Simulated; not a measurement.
A first try at a point defect in a supercell of MgB₂, space group P6/mmm, using the program, Python API.

Input file `mgb2.extxyz`:
```text
3
Lattice="3.085 0.0 0.0 -1.5425 2.67168837 0.0 0.0 0.0 3.523" Properties=species:S:1:pos:R:3 pbc="T T T"
Mg    0.00000000    0.00000000    0.00000000
B    -0.00000000    1.78112558    1.76150000
B     1.54250000    0.89056279    1.76150000
```

`run_defect.py`:
```python
"""Point defect (substitution) in MgB2."""

import dft
import numpy as np


def main() -> None:
    crystal = dft.Crystal.from_extxyz("mgb2.extxyz")
    host = crystal.supercell(2, 2, 1)
    defective = host.substitution("C", at=(2 / 3, 1 / 3, 0.5), replaces="B")

    def settled(structure):
        return (
            structure.calculation()
            .functional(dft.Functional.R2SCAN)
            .basis(650)
            .kpoints(3, 3, 4)
            .smearing("fermi_dirac")
            .band_table()
        )


    perfect = settled(host).run(threads=1).report
    setup = (
        settled(defective)
        .relax(force_tolerance=0.05, max_steps=30)
    )
    res = setup.run(threads=1)
    data = res.report

    n_host, n_defect = len(perfect["lattice"]["sites"]), len(data["lattice"]["sites"])
    print(f"perfect cell: {n_host} atoms, F = {perfect['free_energy_ev']:.4f} eV")
    print(f"defect cell:  {n_defect} atoms, F = {data['free_energy_ev']:.4f} eV")
    # chemical potentials are still to be added to this difference
    print(f"difference {data['free_energy_ev'] - perfect['free_energy_ev']:.4f} eV (no chemical potentials)")

    for site in res.lattice.sites:
        print(f"{site.symbol:2s}", " ".join(f"{v:8.4f}" for v in site.position_ang))

    start = np.array([site.position for site in defective.resolved().sites])
    step = np.array([site.position_frac for site in res.lattice.sites]) - start
    moved = np.linalg.norm((step - np.round(step)) @ res.lattice.cell_ang, axis=1)
    print("relaxation by atom (A):", " ".join(f"{site.symbol}:{d:.3f}" for site, d in zip(res.lattice.sites, moved)))


if __name__ == "__main__":
    main()
```

```console
$ python run_defect.py
Traceback (most recent call last):
  File "run_defect.py", line 47, in <module>
    main()
    ~~~~^^
  File "run_defect.py", line 23, in main
    perfect = settled(host).run(threads=1).report
              ~~~~~~~^^^^^^
  File "run_defect.py", line 18, in settled
    .smearing("fermi_dirac")
     ^^^^^^^^
AttributeError: 'Calculation' object has no attribute 'smearing'
$ echo $?
1
```

Why does it end like this?

The fault: the chain has no step of that name. The correction:

```diff
--- before
+++ after
@@ -17,3 +17,3 @@
             .kpoints(3, 3, 4)
-            .smearing("fermi_dirac")
+            .occupations("fermi_dirac")
             .band_table()
```

With that change:

```console
$ python run_defect.py
perfect cell: 12 atoms, F = -8960.2623 eV
defect cell:  12 atoms, F = -9054.9578 eV
difference -94.6955 eV (no chemical potentials)
Mg  -0.0199  -0.0115   0.0000
B    0.0325   1.7623   1.7615
C    1.5425   0.8906   1.7615
Mg  -1.5425   2.6717   0.0000
B   -1.5425   4.4904   1.7615
B    0.0172   3.5722   1.7615
Mg   3.1049  -0.0115   0.0000
B    3.0525   1.7623   1.7615
B    4.6275   0.8706   1.7615
Mg   1.5425   2.6946   0.0000
B    1.5425   4.4528   1.7615
B    3.0678   3.5722   1.7615
relaxation by atom (A): Mg:0.023 B:0.038 C:0.000 Mg:0.000 B:0.038 B:0.020 Mg:0.023 B:0.038 B:0.020 Mg:0.023 B:0.000 B:0.020
```

What to keep in mind:
- Absolute energies stand on the zero of these potentials, so only differences at equal settings mean something. A total without «per atom» is that of the cell as typed.
- For a metal this k-point mesh is coarse: on a finer one energies can move by several to tens of meV an atom and pressures by half a GPa or more, differences at one mesh by less.
- The relaxation stopped at 0.041 eV/Å, so the energy gained is a lower bound and displacements are uncertain.
- The difference holds no chemical potentials.
- Errors of mesh and smearing per atom add up over the supercell, so the energy can be off by tenths of an eV.
- The starting cell is as deposited in a crystallographic database; the results hold for this polymorph, which needn't be the stable one.
- The supercell is small, so the defect meets its images and the energies aren't those of an isolated defect; a partly filled defect level may also lower its energy by spin or distortion. For a charged cell the difference holds no correction, alignment or term for the electrons' reservoir.
- The whole script took 52 s on 1 thread of Arm Neoverse V2, on a shared host, peak memory 0.82 GiB.

(Lines on the test bed's own set-up are left out of the output.)
